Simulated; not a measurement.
# Rb3AuC: a trial structure relaxed, part 2 of 3

Where does this trial cell of Rb3AuC go when cell and atoms are let free?

DFT PBE, scalar-relativistic, plane waves, PAW.

## Step 3: A loose first relaxation

input.yaml, as its differences from that of step 2:

```diff
@@ -24 +24,6 @@
   eigenvalues: true
+relax:
+  adjacent_minimum: "off"
+  f_tol: 0.04
+  max_steps: 70
+  cell: { stress_tol: 0.4 }
```

The run is started by

```console
$ dft run input.yaml --threads 1 --pin off --max-ram 2048MiB --backend cpu --events-out ev --progress --plain --runs-dir out
```

The log of the run:

```text
Warning: RAYON_NUM_THREADS=1 ignored (pool sized by the plan → 1); use --threads N
Engine: dft, aarch64-unknown-linux-gnu
Pseudopotentials: kind: paw
Pseudopotential: Rb, paw, valence charge 9, recommended cutoff 420 eV (normal), Rb.paw
Pseudopotential: C, paw, valence charge 4, recommended cutoff 420 eV (normal), C.paw
Pseudopotential: Au, paw, valence charge 19, recommended cutoff 420 eV (normal), Au.paw
Functional definition: PBE
  parameter kappa = 0.804
  parameter beta = 0.06672455060314922
  exchange = pbe_x(kappa = kappa, mu = beta*pi^2/3)
  correlation = pbe_c(beta = beta)
Crystal: 5 atoms, lattice volume = 139.446 Å³
Basis set: ecut = 420 eV, 2777 PW (Γ), exchange–correlation on 72×72×72 points (8 copies of the dense FFT grid, shifted against one another)
Bands: 30, of which v1, the nominal top of the filled ones, is band 25 counted from 1 (24 counted from 0)
Symmetry: 48 space group operations
Space group: Pm-3m (ITA 221), of the structure as read, at distance tolerance 5.2e-5 Å
k-points: 10 of 64
Non-local potential: Rb, projectors of the file, l = 0: 3, l = 1: 2, l = 2: 2
Non-local potential: C, projectors of the file, l = 0: 2, l = 1: 2, l = 2: 1
Non-local potential: Au, projectors of the file, l = 0: 3, l = 1: 2, l = 2: 2, l = 3: 1
PAW form: soft (Blöchl's): semilocal exchange-correlation on the pseudo side does not see the compensation charge
PAW one-centre angular grid: Rb, 110 points (default); XC on 64 Gauss nodes
PAW one-centre angular grid: C, 110 points (default); XC on 64 Gauss nodes
PAW one-centre angular grid: Au, 590 points (default); XC on 64 Gauss nodes
Initial density: superposition of atomic densities (neutral atoms: chi_scale 0, normalization atom), corrected by the library's trained network
Initial wavefunctions: pseudopotential atomic-orbital guess
Functional: x = pbe(κ = 0.804, μ = 0.2195149727645171), c = pbe(β = 0.06672455060314922)
SCF iter   1: F=—  HF=-23196.828413 eV  |F-HF|=—  |Δ(HF+E_count)|=         —  Δρ=5.32e-3  dr2=1.74e-1  ethr=1.77e-3  ⟨swp⟩=6.8  Hψ=1330  notcnv=0
preconditioner: auto → Kerker (q_TF=auto, 2.300 Å⁻¹)  [metal: Δε(μ)=0.073 eV  Ē_g=9.417 eV  σ=0.100 eV  W_gap=0.39  n_scr=26 (ndim 8)  ℏωp=18.9 eV  f_vac=0.009  D(μ)=4.40/eV (n_scr^D=26)]
SCF iter   2: F=—  HF=-23196.808562 eV  |F-HF|=—  |Δ(HF+E_count)|=   1.99e-2  Δρ=2.69e-3  dr2=5.52e-2  ethr=3.49e-4  ⟨swp⟩=1.1  Hψ=381  notcnv=0
SCF iter   3: F=—  HF=-23196.796922 eV  |F-HF|=—  |Δ(HF+E_count)|=   1.16e-2  Δρ=1.09e-3  dr2=6.27e-3  ethr=1.10e-4  ⟨swp⟩=2.0  Hψ=337  notcnv=0
SCF iter   4: F=—  HF=-23196.795341 eV  |F-HF|=—  |Δ(HF+E_count)|=   1.58e-3  Δρ=3.83e-4  dr2=2.79e-4  ethr=1.25e-5  ⟨swp⟩=2.0  Hψ=428  notcnv=0  defer=1
SCF iter   5: F=—  HF=-23196.795419 eV  |F-HF|=—  |Δ(HF+E_count)|=   7.76e-5  Δρ=1.39e-4  dr2=1.97e-5  ethr=5.58e-7  ⟨swp⟩=3.0  Hψ=595  notcnv=0  defer=3
SCF iter   6: F=—  HF=-23196.795465 eV  |F-HF|=—  |Δ(HF+E_count)|=   4.64e-5  Δρ=2.80e-5  dr2=2.03e-6  ethr=3.94e-8  ⟨swp⟩=2.0  Hψ=532  notcnv=0  defer=3
SCF iter   7: F=—  HF=-23196.795467 eV  |F-HF|=—  |Δ(HF+E_count)|=   1.78e-6  Δρ=1.24e-5  dr2=5.33e-7  ethr=4.06e-9  ⟨swp⟩=2.1  Hψ=408  notcnv=0  defer=3
SCF iter   8: F=-23196.795468 eV  HF=-23196.795467 eV  |F-HF|=1.71e-8  |Δ(HF+E_count)|=   3.75e-7  Δρ=3.58e-6  dr2=2.97e-8  ethr=2.00e-10  ⟨swp⟩=6.7  Hψ=1518  notcnv=0
SCF 1 converged in 8 iterations: F = -23196.795468 eV  dr2 = 2.97e-8
relax step   1: F+E_penalty+E_count = -23196.79546751 eV  Δ(F+E_penalty+E_count) = +0.000e0 eV  max|allowed force component| = 1.320e-29 eV/Å  Δτ_max = 0.0000 Å  P = +8.598 GPa  Ω = 139.446 Å³  (8 SCF iters, dr2 threshold 1.00e-7 eV, accepted)
Crystal: 5 atoms, lattice volume = 160.850 Å³
Basis set: ecut = 420 eV, 3119 PW (Γ), exchange–correlation on 72×72×72 points (8 copies of the dense FFT grid, shifted against one another)
Initial density: handed on by an earlier stage of this run
Initial wavefunctions: those handed on with the density
SCF iter   1: F=—  HF=-23198.044997 eV  |F-HF|=—  |Δ(HF+E_count)|=         —  Δρ=2.43e-2  dr2=3.08e0  ethr=3.10e-3  ⟨swp⟩=6.1  Hψ=1182  notcnv=0
preconditioner: auto → LDOS  [insulator: Δε(μ)=0.107 eV  Ē_g=9.474 eV  σ=0.100 eV  W_gap=0.55  n_scr=26 (ndim 8)  ℏωp=17.6 eV  f_vac=0.038  D(μ)=4.72/eV (n_scr^D=26)  ε∞_Penn≈4.4  β→1.0]
SCF iter   2: F=—  HF=-23197.745966 eV  |F-HF|=—  |Δ(HF+E_count)|=   2.99e-1  Δρ=1.84e-2  dr2=7.12e-1  ethr=3.10e-3  ⟨swp⟩=2.9  Hψ=530  notcnv=0  defer=5
SCF iter   3: F=—  HF=-23197.602699 eV  |F-HF|=—  |Δ(HF+E_count)|=   1.43e-1  Δρ=6.52e-3  dr2=1.26e-1  ethr=1.42e-3  ⟨swp⟩=2.5  Hψ=624  notcnv=0  defer=5
SCF iter   4: F=—  HF=-23197.593854 eV  |F-HF|=—  |Δ(HF+E_count)|=   8.85e-3  Δρ=3.69e-3  dr2=4.20e-2  ethr=2.52e-4  ⟨swp⟩=1.0  Hψ=294  notcnv=0  defer=6
SCF iter   5: F=—  HF=-23197.592489 eV  |F-HF|=—  |Δ(HF+E_count)|=   1.36e-3  Δρ=1.18e-3  dr2=3.13e-3  ethr=8.40e-5  ⟨swp⟩=1.8  Hψ=312  notcnv=0  defer=6
SCF iter   6: F=—  HF=-23197.592604 eV  |F-HF|=—  |Δ(HF+E_count)|=   1.15e-4  Δρ=1.42e-4  dr2=4.84e-5  ethr=6.26e-6  ⟨swp⟩=2.0  Hψ=468  notcnv=0  defer=6
SCF iter   7: F=—  HF=-23197.592478 eV  |F-HF|=—  |Δ(HF+E_count)|=   1.26e-4  Δρ=2.64e-5  dr2=9.87e-7  ethr=9.68e-8  ⟨swp⟩=2.0  Hψ=469  notcnv=0  defer=6
SCF iter   8: F=-23197.592478 eV  HF=-23197.592478 eV  |F-HF|=2.94e-9  |Δ(HF+E_count)|=   1.91e-8  Δρ=6.24e-6  dr2=5.79e-8  ethr=1.00e-9  ⟨swp⟩=7.7  Hψ=1343  notcnv=0
SCF 2 converged in 8 iterations: F = -23197.592478 eV  dr2 = 5.79e-8
relax step   2: F+E_penalty+E_count = -23197.59247801 eV  Δ(F+E_penalty+E_count) = -7.970e-1 eV  max|allowed force component| = 3.826e-30 eV/Å  Δτ_max = 0.0000 Å  P = +3.898 GPa  Ω = 160.850 Å³  energy of the carried Pulay correction = -5.516e-3 eV  (8 SCF iters, dr2 threshold 5.00e-7 eV, accepted)
Crystal: 5 atoms, lattice volume = 184.199 Å³
Basis set: ecut = 420 eV, 3695 PW (Γ), exchange–correlation on 72×72×72 points (8 copies of the dense FFT grid, shifted against one another)
SCF iter   1: F=—  HF=-23198.322904 eV  |F-HF|=—  |Δ(HF+E_count)|=         —  Δρ=2.08e-2  dr2=2.77e0  ethr=3.10e-3  ⟨swp⟩=5.8  Hψ=1118  notcnv=0
preconditioner: auto → LDOS  [insulator: Δε(μ)=0.136 eV  Ē_g=9.347 eV  σ=0.100 eV  W_gap=0.65  n_scr=26 (ndim 8)  ℏωp=16.4 eV  f_vac=0.068  D(μ)=4.83/eV (n_scr^D=26)  ε∞_Penn≈4.1  β→1.0]
SCF iter   2: F=—  HF=-23198.053825 eV  |F-HF|=—  |Δ(HF+E_count)|=   2.69e-1  Δρ=1.52e-2  dr2=5.67e-1  ethr=3.10e-3  ⟨swp⟩=2.9  Hψ=530  notcnv=0  defer=5
SCF iter   3: F=—  HF=-23197.928995 eV  |F-HF|=—  |Δ(HF+E_count)|=   1.25e-1  Δρ=4.87e-3  dr2=5.91e-2  ethr=1.13e-3  ⟨swp⟩=2.7  Hψ=675  notcnv=0  defer=5
SCF iter   4: F=—  HF=-23197.922981 eV  |F-HF|=—  |Δ(HF+E_count)|=   6.01e-3  Δρ=2.53e-3  dr2=2.05e-2  ethr=1.18e-4  ⟨swp⟩=2.0  Hψ=364  notcnv=0  defer=5
SCF iter   5: F=—  HF=-23197.923487 eV  |F-HF|=—  |Δ(HF+E_count)|=   5.06e-4  Δρ=9.10e-4  dr2=2.97e-3  ethr=4.11e-5  ⟨swp⟩=2.0  Hψ=372  notcnv=0  defer=5
SCF iter   6: F=—  HF=-23197.923319 eV  |F-HF|=—  |Δ(HF+E_count)|=   1.68e-4  Δρ=1.31e-4  dr2=6.14e-5  ethr=5.93e-6  ⟨swp⟩=2.0  Hψ=372  notcnv=0  defer=5
SCF iter   7: F=—  HF=-23197.923032 eV  |F-HF|=—  |Δ(HF+E_count)|=   2.86e-4  Δρ=2.13e-5  dr2=1.25e-6  ethr=1.23e-7  ⟨swp⟩=2.3  Hψ=441  notcnv=0  defer=5
SCF iter   8: F=-23197.923034 eV  HF=-23197.923034 eV  |F-HF|=1.11e-7  |Δ(HF+E_count)|=   1.43e-6  Δρ=5.78e-6  dr2=5.98e-8  ethr=1.00e-9  ⟨swp⟩=8.1  Hψ=1321  notcnv=0
SCF 3 converged in 8 iterations: F = -23197.923034 eV  dr2 = 5.98e-8
relax step   3: F+E_penalty+E_count = -23197.92303395 eV  Δ(F+E_penalty+E_count) = -3.306e-1 eV  max|allowed force component| = 1.741e-29 eV/Å  Δτ_max = 0.0000 Å  P = +0.967 GPa  Ω = 184.199 Å³  energy of the carried Pulay correction = -1.071e-2 eV  (8 SCF iters, dr2 threshold 5.00e-7 eV, accepted)
Crystal: 5 atoms, lattice volume = 193.445 Å³
Basis set: ecut = 420 eV, 3791 PW (Γ), exchange–correlation on 72×72×72 points (8 copies of the dense FFT grid, shifted against one another)
iter 1 solved again at ethr=4.15e-4 eV; its pass at ethr=3.10e-3 eV (dr2=2.08e-1 eV) is discarded
SCF iter   1: F=—  HF=-23197.992588 eV  |F-HF|=—  |Δ(HF+E_count)|=         —  Δρ=5.79e-3  dr2=2.11e-1  ethr=4.15e-4  ⟨swp⟩=1.0  Hψ=1461  notcnv=0
preconditioner: auto → LDOS  [insulator: Δε(μ)=0.114 eV  Ē_g=9.194 eV  σ=0.100 eV  W_gap=0.55  n_scr=32 (ndim 8)  ℏωp=16.0 eV  f_vac=0.073  D(μ)=4.75/eV (n_scr^D=26)  ε∞_Penn≈4.0  β→1.0]
SCF iter   2: F=—  HF=-23197.981411 eV  |F-HF|=—  |Δ(HF+E_count)|=   1.12e-2  Δρ=6.41e-3  dr2=1.11e-1  ethr=4.15e-4  ⟨swp⟩=2.9  Hψ=449  notcnv=0
SCF iter   3: F=—  HF=-23197.953710 eV  |F-HF|=—  |Δ(HF+E_count)|=   2.77e-2  Δρ=1.44e-3  dr2=8.07e-3  ethr=2.23e-4  ⟨swp⟩=2.0  Hψ=432  notcnv=0
SCF iter   4: F=—  HF=-23197.953003 eV  |F-HF|=—  |Δ(HF+E_count)|=   7.07e-4  Δρ=7.36e-4  dr2=1.90e-3  ethr=1.61e-5  ⟨swp⟩=1.9  Hψ=317  notcnv=0
SCF iter   5: F=—  HF=-23197.953044 eV  |F-HF|=—  |Δ(HF+E_count)|=   4.05e-5  Δρ=2.07e-4  dr2=9.98e-5  ethr=3.80e-6  ⟨swp⟩=2.0  Hψ=372  notcnv=0
SCF iter   6: F=—  HF=-23197.952846 eV  |F-HF|=—  |Δ(HF+E_count)|=   1.98e-4  Δρ=3.66e-5  dr2=2.54e-6  ethr=2.00e-7  ⟨swp⟩=2.1  Hψ=471  notcnv=0
SCF iter   7: F=-23197.952848 eV  HF=-23197.952848 eV  |F-HF|=1.54e-8  |Δ(HF+E_count)|=   1.80e-6  Δρ=1.17e-5  dr2=2.41e-7  ethr=1.00e-9  ⟨swp⟩=7.8  Hψ=1366  notcnv=0
SCF 4 converged in 7 iterations: F = -23197.952848 eV  dr2 = 2.41e-7
relax step   4: F+E_penalty+E_count = -23197.95284766 eV  Δ(F+E_penalty+E_count) = -2.981e-2 eV  max|allowed force component| = 2.209e-29 eV/Å  Δτ_max = 0.0000 Å  P = +0.154 GPa  Ω = 193.445 Å³  energy of the carried Pulay correction = -1.257e-2 eV  (7 SCF iters, dr2 threshold 5.00e-7 eV, accepted)
Basis set: ecut = 420 eV, 3791 PW (Γ), exchange–correlation on 80×80×80 points (8 copies of the dense FFT grid, shifted against one another)
Initial wavefunctions: pseudopotential atomic-orbital guess (no wavefunctions were taken with the density)
iter 1 solved again at ethr=5.41e-6 eV; its pass at ethr=3.10e-3 eV (dr2=2.71e-3 eV) is discarded
SCF iter   1: F=—  HF=-23197.885023 eV  |F-HF|=—  |Δ(HF+E_count)|=         —  Δρ=2.05e-3  dr2=2.45e-3  ethr=5.41e-6  ⟨swp⟩=3.6  Hψ=2024  notcnv=0
preconditioner: auto → LDOS  [metal: Δε(μ)=0.102 eV  Ē_g=9.146 eV  σ=0.100 eV  W_gap=0.50  n_scr=32 (ndim 8)  ℏωp=16.0 eV  f_vac=0.069  D(μ)=4.86/eV (n_scr^D=26)  β→1.0]
SCF iter   2: F=—  HF=-23198.002839 eV  |F-HF|=—  |Δ(HF+E_count)|=   1.18e-1  Δρ=7.24e-4  dr2=1.36e-3  ethr=4.89e-6  ⟨swp⟩=2.0  Hψ=590  notcnv=0
SCF iter   3: F=—  HF=-23198.001571 eV  |F-HF|=—  |Δ(HF+E_count)|=   1.27e-3  Δρ=2.62e-4  dr2=1.22e-4  ethr=2.72e-6  ⟨swp⟩=2.0  Hψ=520  notcnv=0
SCF iter   4: F=—  HF=-23198.002296 eV  |F-HF|=—  |Δ(HF+E_count)|=   7.25e-4  Δρ=8.31e-5  dr2=7.11e-6  ethr=2.45e-7  ⟨swp⟩=2.0  Hψ=480  notcnv=0
SCF iter   5: F=—  HF=-23198.002524 eV  |F-HF|=—  |Δ(HF+E_count)|=   2.29e-4  Δρ=1.33e-5  dr2=2.67e-7  ethr=1.42e-8  ⟨swp⟩=2.0  Hψ=479  notcnv=0
SCF iter   6: F=—  HF=-23198.002545 eV  |F-HF|=—  |Δ(HF+E_count)|=   2.10e-5  Δρ=4.17e-6  dr2=4.55e-8  ethr=5.34e-10  ⟨swp⟩=2.1  Hψ=493  notcnv=0
SCF iter   7: F=—  HF=-23198.002545 eV  |F-HF|=—  |Δ(HF+E_count)|=   4.80e-8  Δρ=9.71e-7  dr2=3.46e-9  ethr=9.10e-11  ⟨swp⟩=2.1  Hψ=418  notcnv=0
SCF iter   8: F=-23198.002545 eV  HF=-23198.002545 eV  |F-HF|=4.00e-10  |Δ(HF+E_count)|=   2.19e-9  Δρ=3.37e-7  dr2=5.67e-10  ethr=6.40e-12  ⟨swp⟩=4.0  Hψ=972  notcnv=0
SCF 5 converged in 8 iterations: F = -23198.002545 eV  dr2 = 5.67e-10
relax step   5: F+E_penalty+E_count = -23198.00254528 eV  Δ(F+E_penalty+E_count) = -4.970e-2 eV  max|allowed force component| = 3.450e-29 eV/Å  Δτ_max = 0.0000 Å  P = +0.479 GPa  Ω = 193.445 Å³  stress off target by 4.79e-1 GPa  SCF on the basis re-selected at this cell (its energy is not comparable with the rows above)  (8 SCF iters)
basis re-selected at this cell: Δ(F+E_penalty+E_count) = -4.970e-2 eV, ΔP = +0.325 GPa vs the last step (what re-selecting the basis moved, of the pressure what is left beyond the Pulay correction that the steps carried, after the strain that the cell walked since its last selection, with what the two solves' SCF thresholds leave and, on support functions, any second-order correction that the steps lacked; it is no measure of the basis error at this ecutwfc). The dense FFT grid was sized anew with the basis: this SCF ran on 40×40×40 points, the steps before it on 36×36×36, so part of this shift can come from that change (see relax.cell in the input reference). This SCF's stress stands 4.79e-1 GPa from its target on what of the cell is left free (relax.cell.stress_tol is 4.00e-1 GPa) and its largest allowed force component is 3.45e-29 eV/Å (relax.f_tol is 4.00e-2 eV/Å): not within both, so this SCF does not close the relaxation
Crystal: 5 atoms, lattice volume = 199.261 Å³
Basis set: ecut = 420 eV, 3887 PW (Γ), exchange–correlation on 80×80×80 points (8 copies of the dense FFT grid, shifted against one another)
iter 1 solved again at ethr=1.26e-4 eV; its pass at ethr=3.10e-3 eV (dr2=6.32e-2 eV) is discarded
SCF iter   1: F=—  HF=-23198.025343 eV  |F-HF|=—  |Δ(HF+E_count)|=         —  Δρ=3.16e-3  dr2=6.43e-2  ethr=1.26e-4  ⟨swp⟩=1.0  Hψ=1428  notcnv=0
preconditioner: auto → LDOS  [insulator: Δε(μ)=0.110 eV  Ē_g=9.150 eV  σ=0.100 eV  W_gap=0.52  n_scr=32 (ndim 8)  ℏωp=15.8 eV  f_vac=0.080  D(μ)=4.81/eV (n_scr^D=26)  ε∞_Penn≈4.0  β→1.0]
SCF iter   2: F=—  HF=-23198.023746 eV  |F-HF|=—  |Δ(HF+E_count)|=   1.60e-3  Δρ=3.96e-3  dr2=4.46e-2  ethr=1.26e-4  ⟨swp⟩=2.3  Hψ=434  notcnv=0
SCF iter   3: F=—  HF=-23198.012459 eV  |F-HF|=—  |Δ(HF+E_count)|=   1.13e-2  Δρ=8.39e-4  dr2=2.81e-3  ethr=8.92e-5  ⟨swp⟩=2.0  Hψ=433  notcnv=0
SCF iter   4: F=—  HF=-23198.012047 eV  |F-HF|=—  |Δ(HF+E_count)|=   4.12e-4  Δρ=3.28e-4  dr2=4.63e-4  ethr=5.62e-6  ⟨swp⟩=2.0  Hψ=374  notcnv=0
SCF iter   5: F=—  HF=-23198.012058 eV  |F-HF|=—  |Δ(HF+E_count)|=   1.09e-5  Δρ=9.30e-5  dr2=2.55e-5  ethr=9.27e-7  ⟨swp⟩=2.0  Hψ=374  notcnv=0
SCF iter   6: F=-23198.012066 eV  HF=-23198.012065 eV  |F-HF|=3.58e-7  |Δ(HF+E_count)|=   7.09e-6  Δρ=1.21e-5  dr2=3.80e-7  ethr=1.00e-9  ⟨swp⟩=6.3  Hψ=1611  notcnv=0
SCF 6 converged in 6 iterations: F = -23198.012066 eV  dr2 = 3.80e-7
relax step   6: F+E_penalty+E_count = -23198.01206579 eV  Δ(F+E_penalty+E_count) = -9.521e-3 eV  max|allowed force component| = 8.927e-30 eV/Å  Δτ_max = 0.0000 Å  P = +0.118 GPa  Ω = 199.261 Å³  energy of the carried Pulay correction = -1.147e-3 eV  (6 SCF iters, dr2 threshold 5.00e-7 eV, accepted)
iter 1 solved again at ethr=1.07e-7 eV; its pass at ethr=3.10e-3 eV (dr2=5.36e-5 eV) is discarded
SCF iter   1: F=—  HF=-23198.011832 eV  |F-HF|=—  |Δ(HF+E_count)|=         —  Δρ=1.13e-4  dr2=3.50e-6  ethr=1.07e-7  ⟨swp⟩=4.2  Hψ=2175  notcnv=0
preconditioner: auto → LDOS  [insulator: Δε(μ)=0.104 eV  Ē_g=9.115 eV  σ=0.100 eV  W_gap=0.51  n_scr=32 (ndim 8)  ℏωp=15.8 eV  f_vac=0.076  D(μ)=4.98/eV (n_scr^D=26)  ε∞_Penn≈4.0  β→1.0]
SCF iter   2: F=—  HF=-23198.013100 eV  |F-HF|=—  |Δ(HF+E_count)|=   1.27e-3  Δρ=1.32e-5  dr2=5.79e-7  ethr=7.00e-9  ⟨swp⟩=2.0  Hψ=500  notcnv=0
SCF iter   3: F=—  HF=-23198.013100 eV  |F-HF|=—  |Δ(HF+E_count)|=   3.20e-7  Δρ=1.22e-5  dr2=3.58e-7  ethr=1.16e-9  ⟨swp⟩=2.0  Hψ=539  notcnv=0
SCF iter   4: F=—  HF=-23198.013099 eV  |F-HF|=—  |Δ(HF+E_count)|=   4.98e-7  Δρ=3.85e-6  dr2=2.59e-8  ethr=7.16e-10  ⟨swp⟩=2.0  Hψ=520  notcnv=0
SCF iter   5: F=—  HF=-23198.013100 eV  |F-HF|=—  |Δ(HF+E_count)|=   7.75e-7  Δρ=1.18e-6  dr2=4.33e-9  ethr=5.18e-11  ⟨swp⟩=2.0  Hψ=379  notcnv=0
SCF iter   6: F=-23198.013100 eV  HF=-23198.013100 eV  |F-HF|=1.20e-10  |Δ(HF+E_count)|=   2.39e-8  Δρ=3.18e-7  dr2=3.57e-10  ethr=6.40e-12  ⟨swp⟩=4.6  Hψ=964  notcnv=0
SCF 7 converged in 6 iterations: F = -23198.013100 eV  dr2 = 3.57e-10
relax step   7: F+E_penalty+E_count = -23198.01309992 eV  Δ(F+E_penalty+E_count) = -1.034e-3 eV  max|allowed force component| = 2.169e-30 eV/Å  Δτ_max = 0.0000 Å  P = +0.119 GPa  Ω = 199.261 Å³  stress off target by 1.19e-1 GPa  SCF on the basis re-selected at this cell (its energy is not comparable with the rows above)  (6 SCF iters)
basis re-selected at this cell: Δ(F+E_penalty+E_count) = -1.034e-3 eV, ΔP = +0.000 GPa vs the last step (what re-selecting the basis moved, of the pressure what is left beyond the Pulay correction that the steps carried, after the strain that the cell walked since its last selection, with what the two solves' SCF thresholds leave and, on support functions, any second-order correction that the steps lacked; it is no measure of the basis error at this ecutwfc). This SCF's stress stands 1.19e-1 GPa from its target on what of the cell is left free (relax.cell.stress_tol is 4.00e-1 GPa) and its largest allowed force component is 2.17e-30 eV/Å (relax.f_tol is 4.00e-2 eV/Å): within both
SCF converged after 6 iterations
Free energy (F): -23198.013100 eV
Harris-Foulkes:  -23198.013100 eV  (|F-HF|=1.20e-10)
Internal energy: -23197.988219 eV  (E = F + TS)
E sigma→0 (E₀):  -23198.000659 eV
Entropy (-TS):   -0.024881 eV (-4.976 meV/atom)
Fermi energy:    4.681681 eV
--- Per-component energies (eV) ---
  E_band       = -733.148838
  E_kinetic    = 1265.154660
  E_local      = -5262.056367  (includes V_loc(G=0)·N_el)
  E_nonlocal   = 621.515578
  E_hartree    = 1931.398890
  E_xc         = -664.677807
  E_vxc        = -740.846140  (∫ρ·V_xc dr)
  E_paw        = -17659.397073  (= ΣΔE_a)
  E_vpaw       = -479.715947  (= ΣTr[D̂ρ^β])
  E_aug_tail   = 0.001394  (compensation charges beyond the density's cutoff)
  E_ewald      = -3429.927494
  E_smearing   = -0.024881  (= −TS)
  E_closure    = 0.000000  (closes the sum)
  Σ components = -23198.013100   (vs F -23198.013100, Δ=0.00e0)
--- Forces (eV/Å), atoms counted from 1 ---
  atom   1  Rb    -0.00000000     0.00000000    -0.00000000
  atom   2  Rb     0.00000000    -0.00000000     0.00000000
  atom   3  Rb    -0.00000000    -0.00000000    -0.00000000
  atom   4  C     -0.00000000     0.00000000     0.00000000
  atom   5  Au    -0.00000000     0.00000000    -0.00000000
  max |Σ_I F_I| component: 3.42e-30 eV/Å
--- Stress (GPa, compression-positive) ---
        0.118511       0.000000       0.000000
        0.000000       0.118511      -0.000000
        0.000000      -0.000000       0.118511
  P = ⅓ Tr σ = 0.1185 GPa (1.185 kbar)
--- Band table (eV; the first three rows and the last of 10) ---
  k-point 0: bands = ["-99.6329", "-51.0904", "-51.0904", "-51.0904", "-22.7670", "-22.7081", "-22.7081", "-7.1107", "-7.1107", "-7.1107", "-6.8903", "-6.8903", "-6.8903", "-6.6437", "-6.6437", "-6.6437", "-3.4569", "1.6449", "1.6851", "1.6851", "1.7312", "1.7312", "1.7312", "5.2902", "5.2902", "5.2902", "7.4957", "7.4957", "7.8043", "7.8043"]
  k-point 1: bands = ["-99.6329", "-51.0904", "-51.0904", "-51.0904", "-22.7595", "-22.7155", "-22.7080", "-7.0819", "-7.0767", "-7.0767", "-6.9040", "-6.9040", "-6.8964", "-6.7645", "-6.6670", "-6.6670", "-3.2400", "1.6984", "1.7007", "1.7334", "1.7425", "1.7425", "1.8556", "4.7709", "5.2310", "5.2310", "5.9195", "7.2782", "7.2782", "7.8647"]
  k-point 2: bands = ["-99.6329", "-51.0904", "-51.0904", "-51.0904", "-22.7473", "-22.7275", "-22.7080", "-7.0275", "-7.0275", "-6.9941", "-6.9369", "-6.9320", "-6.9320", "-6.9025", "-6.6911", "-6.6911", "-3.0193", "1.7150", "1.7161", "1.7357", "1.7541", "1.7541", "2.1136", "4.3470", "5.0324", "5.1751", "5.1751", "7.0278", "7.0278", "8.4916"]
  k-point 9: bands = ["-99.6329", "-51.0904", "-51.0904", "-51.0904", "-22.7271", "-22.7271", "-22.7271", "-7.5172", "-7.1178", "-7.1178", "-7.1178", "-6.7582", "-6.7582", "-6.7582", "-6.5531", "-6.5531", "-2.3315", "1.6985", "1.6985", "1.6985", "1.7726", "1.7726", "2.2472", "3.9597", "3.9597", "3.9597", "6.5586", "6.5586", "6.5586", "8.5341"]
--- Relaxed structure (5 steps of the walk, 5 accepted, 2 SCFs on fresh bases) ---
  F+E_penalty+E_count = -23198.01309992 eV   max|allowed force component| = 2.169e-30 eV/Å   (the final SCF, on the basis selected at the relaxed cell)
  cell:  # Å, volume = 199.2609 Å³
    - [5.840822524311608, 1.103397363971854e-33, -4.493836536903551e-33]
    - [1.103397363971854e-33, 5.840822524311608, -2.5679065925163143e-34]
    - [-3.0814879110195774e-33, -1.2839532962581572e-34, 5.840822524311608]
  atoms:
    - { symbol: Rb, position: [0.5, 0.5, -7.737437283838403e-38] }
    - { symbol: Rb, position: [0.5, 2.7564620316950436e-36, 0.5] }
    - { symbol: Rb, position: [-3.8300314537193067e-36, 0.5, 0.5] }
    - { symbol: C, position: [0.5, 0.5, 0.5] }
    - { symbol: Au, position: [2.1316639709396967e-35, -4.0621545725123354e-36, 6.480103722918834e-37] }
```

Wall time 40 s (1 thread of Arm Neoverse N1, shared host); peak memory 0.42 GiB.

Relaxation path:

| step | E - E(step 1) (eV/cell) | largest force component (eV/Å) | pressure (GPa) | volume (Å³) |
| --- | --- | --- | --- | --- |
| 1 | 0.0000 | 0.0000 | 8.60 | 139.45 |
| 2 | -0.7970 | 0.0000 | 3.90 | 160.85 |
| 3 | -1.1276 | 0.0000 | 0.97 | 184.20 |
| 4 | -1.1574 | 0.0000 | 0.15 | 193.45 |
| 5 | -1.2071 | 0.0000 | 0.48 | 193.45 |
| 6 | -1.2166 | 0.0000 | 0.12 | 199.26 |
| 7 | -1.2176 | 0.0000 | 0.12 | 199.26 |

Step 1 is the start. Steps 5, 7 each repeat the geometry before them on a plane-wave basis chosen anew, so the energy can jump there without any move.

|  | before | after | change |
| --- | --- | --- | --- |
| a (Å) | 5.186 | 5.841 | +12.6 % |
| b (Å) | 5.186 | 5.841 | +12.6 % |
| c (Å) | 5.186 | 5.841 | +12.6 % |
| volume (Å³/atom) | 27.89 | 39.85 | +42.9 % |
| shortest distance (Å) | 2.593 | 2.920 | +12.6 % |
| space group (0.01 Å) | Pm-3m | Pm-3m | same |

Forces and stress were held to the start's 48 operations: a distortion of lower symmetry was not tested.

[end of part 2 of 3]
